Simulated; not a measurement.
# ZrO2: Se on a O site

What does Se on a O site do to the electrons of ZrO2 (Pca2_1 host)? The defect is relaxed in a supercell and its densities are compared with the perfect crystal's.

Computed with an electronic-structure code (DFT PBE, scalar-relativistic, plane waves, PAW, unless a step's input says otherwise).

## Step 1: Starting point

It takes space group Pca2_1 (No. 29, orthorhombic). Conventional cell: a = 5.260 Å, b = 5.068 Å, c = 5.077 Å, α = 90.00°, β = 90.00°, γ = 90.00°. Zr (site symmetry 1) is surrounded by 7 O at 2.05 to 2.26 Å. Around O (site symmetry 1) lie 3 Zr at 2.05 to 2.15 Å. O (site symmetry 1) is surrounded by 4 Zr at 2.11 to 2.26 Å.

Structure file:

```
Zr O
1.0
    -5.26000    5.06800    5.07700
     5.26000   -5.06800    5.07700
     5.26000    5.06800   -5.07700
Zr O
16 32
Direct
  0.74150 0.36000 0.35150
  0.24150 0.86000 0.35150
  0.24150 0.36000 0.85150
  0.74150 0.86000 0.85150
  0.25850 0.14000 0.14850
  0.75850 0.64000 0.14850
  0.75850 0.14000 0.64850
  0.25850 0.64000 0.64850
  0.00850 0.11000 0.36850
  0.50850 0.61000 0.36850
  0.50850 0.11000 0.86850
  0.00850 0.61000 0.86850
  0.99150 0.39000 0.13150
  0.49150 0.89000 0.13150
  0.49150 0.39000 0.63150
  0.99150 0.89000 0.63150
  0.91300 0.26650 0.28550
  0.41300 0.76650 0.28550
  0.41300 0.26650 0.78550
  0.91300 0.76650 0.78550
  0.23100 0.37750 0.21450
  0.73100 0.87750 0.21450
  0.73100 0.37750 0.71450
  0.23100 0.87750 0.71450
  0.98100 0.01650 0.10350
  0.48100 0.51650 0.10350
  0.48100 0.01650 0.60350
  0.98100 0.51650 0.60350
  0.66300 0.12750 0.39650
  0.16300 0.62750 0.39650
  0.16300 0.12750 0.89650
  0.66300 0.62750 0.89650
  0.73150 0.38550 0.11700
  0.23150 0.88550 0.11700
  0.23150 0.38550 0.61700
  0.73150 0.88550 0.61700
  0.51850 0.36450 0.38300
  0.01850 0.86450 0.38300
  0.01850 0.36450 0.88300
  0.51850 0.86450 0.88300
  0.26850 0.13550 0.40400
  0.76850 0.63550 0.40400
  0.76850 0.13550 0.90400
  0.26850 0.63550 0.90400
  0.48150 0.11450 0.09600
  0.98150 0.61450 0.09600
  0.98150 0.11450 0.59600
  0.48150 0.61450 0.59600
```

The runs take a perfect supercell of 48 atoms; the defect goes to fractional position (0.913, 0.267, 0.285).

## Step 2: The perfect supercell

File input.yaml:

```yaml
crystal:
  lattice:
    - [-5.26, 5.068, 5.077]
    - [5.26, -5.068, 5.077]
    - [5.26, 5.068, -5.077]
  atoms:
    - { symbol: Zr, position: [0.7415, 0.36, 0.3515] }
    - { symbol: Zr, position: [0.2415, 0.86, 0.3515] }
    - { symbol: Zr, position: [0.2415, 0.36, 0.8515] }
    - { symbol: Zr, position: [0.7415, 0.86, 0.8515] }
    - { symbol: Zr, position: [0.2585, 0.14, 0.1485] }
    - { symbol: Zr, position: [0.7585, 0.64, 0.1485] }
    - { symbol: Zr, position: [0.7585, 0.14, 0.6485] }
    - { symbol: Zr, position: [0.2585, 0.64, 0.6485] }
    - { symbol: Zr, position: [0.0085, 0.11, 0.3685] }
    - { symbol: Zr, position: [0.5085, 0.61, 0.3685] }
    - { symbol: Zr, position: [0.5085, 0.11, 0.8685] }
    - { symbol: Zr, position: [0.0085, 0.61, 0.8685] }
    - { symbol: Zr, position: [0.9915, 0.39, 0.1315] }
    - { symbol: Zr, position: [0.4915, 0.89, 0.1315] }
    - { symbol: Zr, position: [0.4915, 0.39, 0.6315] }
    - { symbol: Zr, position: [0.9915, 0.89, 0.6315] }
    - { symbol: O, position: [0.913, 0.2665, 0.2855] }
    - { symbol: O, position: [0.413, 0.7665, 0.2855] }
    - { symbol: O, position: [0.413, 0.2665, 0.7855] }
    - { symbol: O, position: [0.913, 0.7665, 0.7855] }
    - { symbol: O, position: [0.231, 0.3775, 0.2145] }
    - { symbol: O, position: [0.731, 0.8775, 0.2145] }
    - { symbol: O, position: [0.731, 0.3775, 0.7145] }
    - { symbol: O, position: [0.231, 0.8775, 0.7145] }
    - { symbol: O, position: [0.981, 0.0165, 0.1035] }
    - { symbol: O, position: [0.481, 0.5165, 0.1035] }
    - { symbol: O, position: [0.481, 0.0165, 0.6035] }
    - { symbol: O, position: [0.981, 0.5165, 0.6035] }
    - { symbol: O, position: [0.663, 0.1275, 0.3965] }
    - { symbol: O, position: [0.163, 0.6275, 0.3965] }
    - { symbol: O, position: [0.163, 0.1275, 0.8965] }
    - { symbol: O, position: [0.663, 0.6275, 0.8965] }
    - { symbol: O, position: [0.7315, 0.3855, 0.117] }
    - { symbol: O, position: [0.2315, 0.8855, 0.117] }
    - { symbol: O, position: [0.2315, 0.3855, 0.617] }
    - { symbol: O, position: [0.7315, 0.8855, 0.617] }
    - { symbol: O, position: [0.5185, 0.3645, 0.383] }
    - { symbol: O, position: [0.0185, 0.8645, 0.383] }
    - { symbol: O, position: [0.0185, 0.3645, 0.883] }
    - { symbol: O, position: [0.5185, 0.8645, 0.883] }
    - { symbol: O, position: [0.2685, 0.1355, 0.404] }
    - { symbol: O, position: [0.7685, 0.6355, 0.404] }
    - { symbol: O, position: [0.7685, 0.1355, 0.904] }
    - { symbol: O, position: [0.2685, 0.6355, 0.904] }
    - { symbol: O, position: [0.4815, 0.1145, 0.096] }
    - { symbol: O, position: [0.9815, 0.6145, 0.096] }
    - { symbol: O, position: [0.9815, 0.1145, 0.596] }
    - { symbol: O, position: [0.4815, 0.6145, 0.596] }
basis:
  ecutwfc: 420
  fft_grid_basis: typed
kpoints:
  mp_grid: { grid: [2, 2, 2] }
hamiltonian:
  xc: pbe
  pseudopotentials: { kind: paw }
scf:
  occupations: { method: gaussian, width: 0.05 }
output:
  forces: true
  stress: false
  eigenvalues: true
  bader: false
  write_density: true
  volumetric_format: npy
```

Launch:

```sh
> dft run input.yaml --threads 4 --pin off --max-ram 10240MiB --backend cpu --events-out ev --progress --plain --runs-dir out
```

Output (excerpt; [...] marks lines left out):

```text
Warning: RAYON_NUM_THREADS=4 ignored (pool sized by the plan → 4); use --threads N
[...]
Pseudopotentials: kind: paw
Pseudopotential: Zr, paw, valence charge 12, recommended cutoff 420 eV (normal), Zr.paw
Pseudopotential: O, paw, valence charge 6, recommended cutoff 420 eV (normal), O.paw
Functional definition: PBE
[...]
Crystal: 48 atoms, lattice volume = 541.364 Å³
Basis set: ecut = 420 eV, 10541 PW (Γ), exchange–correlation on 120×120×120 points (8 copies of the dense FFT grid, shifted against one another)
Bands: 240, of which v1, the nominal top of the filled ones, is band 192 counted from 1 (191 counted from 0)
Symmetry: 16 space group operations
Space group: Pca21 (ITA 29), of the structure as read, at distance tolerance 8.2e-5 Å
k-points: 5 of 8
[...]
SCF iter   1: F=—  HF=-85183.054477 eV  |F-HF|=—  |Δ(HF+E_count)|=         —  Δρ=4.30e-3  dr2=8.37e-2  ethr=1.77e-3  ⟨swp⟩=4.6  Hψ=4478  notcnv=0  defer=32
[...]
SCF iter   7: F=-85183.043995 eV  HF=-85183.043995 eV  |F-HF|=4.76e-8  |Δ(HF+E_count)|=   1.49e-7  Δρ=3.48e-6  dr2=3.37e-8  ethr=2.60e-11  ⟨swp⟩=8.0  Hψ=5224  notcnv=0
[...]
SCF converged after 7 iterations
Free energy (F): -85183.043995 eV
[...]
E sigma→0 (E₀):  -85183.043995 eV
Fermi energy:    13.231377 eV
[...]
--- Forces (eV/Å), atoms counted from 1 ---
  atom   1  Zr    -0.00444111     0.18116762     0.15126926
  atom   2  Zr    -0.00444111     0.18116762     0.15126926
  atom   3  Zr    -0.00444111     0.18116762     0.15126926
  atom   4  Zr    -0.00444111     0.18116762     0.15126926
  atom   5  Zr     0.00444111    -0.18116762     0.15126926
  atom   6  Zr     0.00444111    -0.18116762     0.15126926
  atom   7  Zr     0.00444111    -0.18116762     0.15126926
  atom   8  Zr     0.00444111    -0.18116762     0.15126926
[...]
--- Band table (eV; the first three rows and the last of 5) ---
[...]
```

Run time: 13 s. Hardware: 4 threads of Arm Neoverse V1, shared host; peak memory 2.9 GiB.

## Step 3: Relaxing the defect cell

Atoms within 3.2 Å of the site are nudged at random by about 0.03 Å, and the nearest get small starting moments, so that symmetry and spin can break.

File input.yaml:

```yaml
crystal:
  lattice:
    - [-5.26, 5.068, 5.077]
    - [5.26, -5.068, 5.077]
    - [5.26, 5.068, -5.077]
  atoms:
    - { symbol: Zr, position: [0.7428418513, 0.360703079, 0.3571301014], spin: 0.5 }
    - { symbol: Zr, position: [0.2415, 0.86, 0.3515] }
    - { symbol: Zr, position: [0.2415, 0.36, 0.8515] }
    - { symbol: Zr, position: [0.7415, 0.86, 0.8515] }
    - { symbol: Zr, position: [0.2585, 0.14, 0.1485] }
    - { symbol: Zr, position: [0.7585, 0.64, 0.1485] }
    - { symbol: Zr, position: [0.7585, 0.14, 0.6485] }
    - { symbol: Zr, position: [0.2585, 0.64, 0.6485] }
    - { symbol: Zr, position: [0.0084272795, 0.1064452959, 0.3657092016], spin: 0.5 }
    - { symbol: Zr, position: [0.5085, 0.61, 0.3685] }
    - { symbol: Zr, position: [0.5085, 0.11, 0.8685] }
    - { symbol: Zr, position: [0.0085, 0.61, 0.8685] }
    - { symbol: Zr, position: [0.9896618724, 0.391557442, 0.1317548585], spin: 0.5 }
    - { symbol: Zr, position: [0.4915, 0.89, 0.1315] }
    - { symbol: Zr, position: [0.4915, 0.39, 0.6315] }
    - { symbol: Zr, position: [0.9915, 0.89, 0.6315] }
    - { symbol: Se, position: [0.919503956, 0.2719433292, 0.2924700046], spin: 0.5 }
    - { symbol: O, position: [0.413, 0.7665, 0.2855] }
    - { symbol: O, position: [0.413, 0.2665, 0.7855] }
    - { symbol: O, position: [0.913, 0.7665, 0.7855] }
    - { symbol: O, position: [0.2318377855, 0.3752892969, 0.2122220907] }
    - { symbol: O, position: [0.7283234148, 0.8733555444, 0.2144546459] }
    - { symbol: O, position: [0.731, 0.3775, 0.7145] }
    - { symbol: O, position: [0.231, 0.8775, 0.7145] }
    - { symbol: O, position: [0.9908118551, 0.0267827702, 0.1076505576] }
    - { symbol: O, position: [0.481, 0.5165, 0.1035] }
    - { symbol: O, position: [0.481, 0.0165, 0.6035] }
    - { symbol: O, position: [0.9795891647, 0.5169175117, 0.6046764956] }
    - { symbol: O, position: [0.6620781009, 0.1259167121, 0.4028713019] }
    - { symbol: O, position: [0.1652129931, 0.632014561, 0.3934381622] }
    - { symbol: O, position: [0.163, 0.1275, 0.8965] }
    - { symbol: O, position: [0.663, 0.6275, 0.8965] }
    - { symbol: O, position: [0.7382492085, 0.3903377705, 0.1132851278] }
    - { symbol: O, position: [0.2315, 0.8855, 0.117] }
    - { symbol: O, position: [0.2286330227, 0.3880595851, 0.6189047828] }
    - { symbol: O, position: [0.7315, 0.8855, 0.617] }
    - { symbol: O, position: [0.5185, 0.3645, 0.383] }
    - { symbol: O, position: [0.0185, 0.8645, 0.383] }
    - { symbol: O, position: [0.0185, 0.3645, 0.883] }
    - { symbol: O, position: [0.5185, 0.8645, 0.883] }
    - { symbol: O, position: [0.2685, 0.1355, 0.404] }
    - { symbol: O, position: [0.7685, 0.6355, 0.404] }
    - { symbol: O, position: [0.7699661489, 0.1363342885, 0.9118025936] }
    - { symbol: O, position: [0.2685, 0.6355, 0.904] }
    - { symbol: O, position: [0.4835036369, 0.1174552638, 0.0934471285] }
    - { symbol: O, position: [0.9815, 0.6145, 0.096] }
    - { symbol: O, position: [0.9815, 0.1145, 0.596] }
    - { symbol: O, position: [0.4815, 0.6145, 0.596] }
magnetization:
  spin_polarized: true
basis:
  ecutwfc: 420
  fft_grid_basis: typed
kpoints:
  mp_grid: { grid: [2, 2, 2] }
hamiltonian:
  xc: pbe
  pseudopotentials: { kind: paw }
scf:
  occupations: { method: gaussian, width: 0.05 }
output:
  forces: true
  stress: false
  eigenvalues: false
  bader: false
  write_density: false
  volumetric_format: npy
  populations: true
relax:
  adjacent_minimum: "off"
  max_steps: 30
  f_tol: 0.05
```

Launch:

```sh
> dft run input.yaml --threads 4 --pin off --max-ram 10240MiB --backend cpu --events-out ev --progress --plain --runs-dir out
```

Output:

```text
settings of this run that can trade accuracy for cost: output.eigenvalues: false. Do not mix this run's numbers with those of runs without the same settings; the input reference describes each key
Warning: RAYON_NUM_THREADS=4 ignored (pool sized by the plan → 4); use --threads N
Engine: dft, aarch64-unknown-linux-gnu
[... 2 set-up lines as earlier in the session ...]
Pseudopotential: Se, paw, valence charge 16, recommended cutoff 420 eV (normal), Se.paw
[... 2 set-up lines as earlier in the session ...]
  parameter kappa = 0.804
  parameter beta = 0.06672455060314922
  exchange = pbe_x(kappa = kappa, mu = beta*pi^2/3)
  correlation = pbe_c(beta = beta)
Crystal: 48 atoms, lattice volume = 541.364 Å³
Basis set: ecut = 420 eV, 10541 PW (Γ), exchange–correlation on 120×120×120 points (8 copies of the dense FFT grid, shifted against one another)
Bands: 246, of which v1, the nominal top of the filled ones, is band 197 counted from 1 (196 counted from 0)
Symmetry: 1 space group operations
Space group: P1 (ITA 1), of the structure as read, at distance tolerance 8.2e-5 Å
Magnetic group: BNS 1.1 (UNI 1), of the structure as read, at distance tolerance 8.2e-5 Å
k-points: 8
Non-local potential: Zr, projectors of the file, l = 0: 3, l = 1: 2, l = 2: 2, l = 3: 2
Non-local potential: Se, projectors of the file, l = 0: 2, l = 1: 2, l = 2: 3, l = 3: 1
Non-local potential: O, projectors of the file, l = 0: 2, l = 1: 2, l = 2: 1
PAW form: soft (Blöchl's): semilocal exchange-correlation on the pseudo side does not see the compensation charge
PAW one-centre angular grid: Zr, 590 points (default); XC on 64 Gauss nodes
PAW one-centre angular grid: Se, 590 points (default); XC on 64 Gauss nodes
PAW one-centre angular grid: O, 110 points (default); XC on 64 Gauss nodes
Initial density: superposition of atomic densities (chi_scale 0.1, normalization cell, long waves kept (reshape's long-wave potential 0.11 eV rms))
Starting moments: Σ|m| = 2 μB on 4 of 48 sites
Initial wavefunctions: pseudopotential atomic-orbital guess
Functional: x = pbe(κ = 0.804, μ = 0.2195149727645171), c = pbe(β = 0.06672455060314922)
SCF iter   1: F=—  HF=-90071.718033 eV  |F-HF|=—  |Δ(HF+E_count)|=         —  Δρ=3.10e-2 (↑2.88e-2 ↓3.10e-2)  dr2=1.80e1  dr2_m=1.28e-1  M=0.000 μB ∫|m|=0.532 μB  β_m=0.30  ethr=3.10e-3  ⟨swp⟩=5.1  Hψ=12838  notcnv=0  defer=368
Mixer restart at iter 1: flushing history
preconditioner: auto → Resta (q_TF=auto, 2.588 Å⁻¹)  ε∞=4.2  [insulator: Δε(μ)=1.721 eV  Ē_g=16.796 eV  σ=0.050 eV  W_gap=1.00  n_scr=156 (ndim 8)  ℏωp=29.9 eV  f_vac=0.000  D(μ)=0.00/eV (n_scr^D=0)  ε∞_Penn≈4.2]
spin=Collinear: Resta preconditioning applied to the charge; magnetization (m = ρ↑ − ρ↓) channel mixes plain (no charge-response kernel on spin).
SCF iter   2: F=—  HF=-90072.069545 eV  |F-HF|=—  |Δ(HF+E_count)|=   3.52e-1  Δρ=2.19e-2 (↑2.03e-2 ↓2.19e-2)  dr2=8.20e0  dr2_m=6.76e-2  M=0.000 μB ∫|m|=0.420 μB  β_m=0.55  ethr=3.10e-3  ⟨swp⟩=2.0  Hψ=4592  notcnv=0  defer=718
SCF iter   3: F=—  HF=-90074.413566 eV  |F-HF|=—  |Δ(HF+E_count)|=    2.34e0  Δρ=7.12e-3 (↑7.09e-3 ↓7.12e-3)  dr2=1.26e0  dr2_m=4.70e-3  M=0.000 μB ∫|m|=0.149 μB  β_m=0.58  ethr=2.08e-3  ⟨swp⟩=2.1  Hψ=5631  notcnv=0  defer=720
SCF iter   4: F=—  HF=-90074.585585 eV  |F-HF|=—  |Δ(HF+E_count)|=   1.72e-1  Δρ=2.11e-3 (↑2.11e-3 ↓2.07e-3)  dr2=8.38e-2  dr2_m=5.80e-4  M=0.000 μB ∫|m|=0.041 μB  β_m=0.79  ethr=3.19e-4  ⟨swp⟩=2.4  Hψ=6194  notcnv=0  defer=696
SCF iter   5: F=—  HF=-90074.644932 eV  |F-HF|=—  |Δ(HF+E_count)|=         —  Δρ=9.79e-4 (↑9.37e-4 ↓9.79e-4)  dr2=1.70e-2  dr2_m=1.80e-5  M=0.000 μB ∫|m|=0.007 μB  β_m=0.79  ethr=2.13e-5  ⟨swp⟩=2.0  Hψ=6840  notcnv=0  defer=696
Mixer restart at iter 5: flushing history
[... 109 lines left out ...]
    - { symbol: O, position: [0.40233950490365916, 0.2534870772149085, 0.7748453893246883] }
    - { symbol: O, position: [0.8988900242553792, 0.7536309061070708, 0.7750673106331352] }
    - { symbol: O, position: [0.22517707990496003, 0.3798581371630895, 0.21258100376220632] }
    - { symbol: O, position: [0.7275789845254427, 0.8659758000429634, 0.24054248044267756] }
    - { symbol: O, position: [0.7340241554088791, 0.3850194080992645, 0.722861451367967] }
    - { symbol: O, position: [0.2313858647467492, 0.8782407414985078, 0.7299526484230753] }
    - { symbol: O, position: [0.9879710337719317, -0.012728222746808682, 0.10700381315881696] }
    - { symbol: O, position: [0.4785936910088438, 0.4994376760785374, 0.10265136566662605] }
    - { symbol: O, position: [0.4795505047075811, 0.002856782156705741, 0.6054430863460722] }
    - { symbol: O, position: [0.9798608414806556, 0.5137512590850807, 0.5960932800434332] }
    - { symbol: O, position: [0.6293790204332782, 0.12562301810022614, 0.39858320715042045] }
    - { symbol: O, position: [0.16518687496271126, 0.6289561509023519, 0.39403114480034246] }
    - { symbol: O, position: [0.14546142169272203, 0.12623390013652186, 0.8982612688657579] }
    - { symbol: O, position: [0.6512456495010813, 0.6318034999637399, 0.9010843917362457] }
    - { symbol: O, position: [0.7356737110512279, 0.3944708714643652, 0.11467851616736535] }
    - { symbol: O, position: [0.23953564557118917, 0.8840590007184781, 0.10486106375037968] }
    - { symbol: O, position: [0.23223717058177698, 0.38088076715179925, 0.610103672630109] }
    - { symbol: O, position: [0.7296223454142545, 0.8856582838907076, 0.6148877690862266] }
    - { symbol: O, position: [0.509083310843998, 0.37529793222338315, 0.39177417489054284] }
    - { symbol: O, position: [0.03176069453749142, 0.8579254433164594, 0.3979014599231462] }
    - { symbol: O, position: [0.024065919692088766, 0.37675336031811185, 0.8790428030979555] }
    - { symbol: O, position: [0.5221856308143193, 0.8722844618318166, 0.8837190286345731] }
    - { symbol: O, position: [0.28962070442834326, 0.13039751133986605, 0.409362425194168] }
    - { symbol: O, position: [0.7656910131122026, 0.6390851677488362, 0.4056837151781621] }
    - { symbol: O, position: [0.777248551294636, 0.1431562605575387, 0.8934836482722225] }
    - { symbol: O, position: [0.28173714627071994, 0.6367552852955182, 0.9014633268336005] }
    - { symbol: O, position: [0.4727008015435342, 0.13337579273098232, 0.09666585428541327] }
    - { symbol: O, position: [0.9851310676932534, 0.631479748500821, 0.09351829493702027] }
    - { symbol: O, position: [0.9839866474489064, 0.11632939607608164, 0.6030988879168113] }
    - { symbol: O, position: [0.4847101668159557, 0.6242681152051499, 0.6025604989333277] }
--- Löwdin populations: 48 sites ---
  site symbol       q [e]    m [muB]
     0     Zr     10.6960    -0.0000
     1     Zr     10.5862     0.0000
     2     Zr     10.5655    -0.0000
     3     Zr     10.5555    -0.0000
     4     Zr     10.5725     0.0000
     5     Zr     10.5873     0.0000
     6     Zr     10.5581    -0.0000
     7     Zr     10.5553     0.0000
     8     Zr     10.7749     0.0000
     9     Zr     10.5598     0.0000
    10     Zr     10.5707    -0.0000
    11     Zr     10.5724     0.0000
    12     Zr     10.7029    -0.0000
    13     Zr     10.6090     0.0000
    14     Zr     10.5747    -0.0000
    15     Zr     10.5781    -0.0000
    16     Se     16.1919    -0.0000
    17      O      6.6425    -0.0000
    18      O      6.6753     0.0000
    19      O      6.6572    -0.0000
    20      O      6.6719    -0.0000
    21      O      6.6783    -0.0000
    22      O      6.6825     0.0000
    23      O      6.6698     0.0000
    24      O      6.6897    -0.0000
    25      O      6.6613     0.0000
    26      O      6.6655     0.0000
    27      O      6.6749    -0.0000
    28      O      6.6706    -0.0000
    29      O      6.6704    -0.0000
    30      O      6.6625     0.0000
    31      O      6.6591     0.0000
    32      O      6.6813     0.0000
    33      O      6.6611     0.0000
    34      O      6.6741     0.0000
    35      O      6.6678     0.0000
    36      O      6.6326    -0.0000
    37      O      6.6410    -0.0000
    38      O      6.6493    -0.0000
    39      O      6.6540     0.0000
    40      O      6.6477     0.0000
    41      O      6.6467    -0.0000
    42      O      6.6685     0.0000
    43      O      6.6763     0.0000
    44      O      6.6671     0.0000
    45      O      6.6614    -0.0000
    46      O      6.6455     0.0000
    47      O      6.6622     0.0000
  spilling = 0.004114 (of n_electrons = 394.000000)
settings of this run that can trade accuracy for cost: output.eigenvalues: false. Do not mix this run's numbers with those of runs without the same settings; the input reference describes each key
```

It took 6.3 min on 4 threads of Arm Neoverse V1, shared host; peak memory 3.7 GiB.

| step | energy from step 1 (eV) | largest force component (eV/Å) |
| --- | --- | --- |
| 1 | 0.000 | 11.583 |
| 2 | -3.771 | 3.200 |
| 3 | -5.399 | 0.891 |
| 4 | -5.734 | 0.665 |
| 5 | -5.978 | 0.293 |
| 6 | -6.028 | 0.059 |
| 7 | -6.030 | 0.011 |

(Continued in part 2 of 2.)
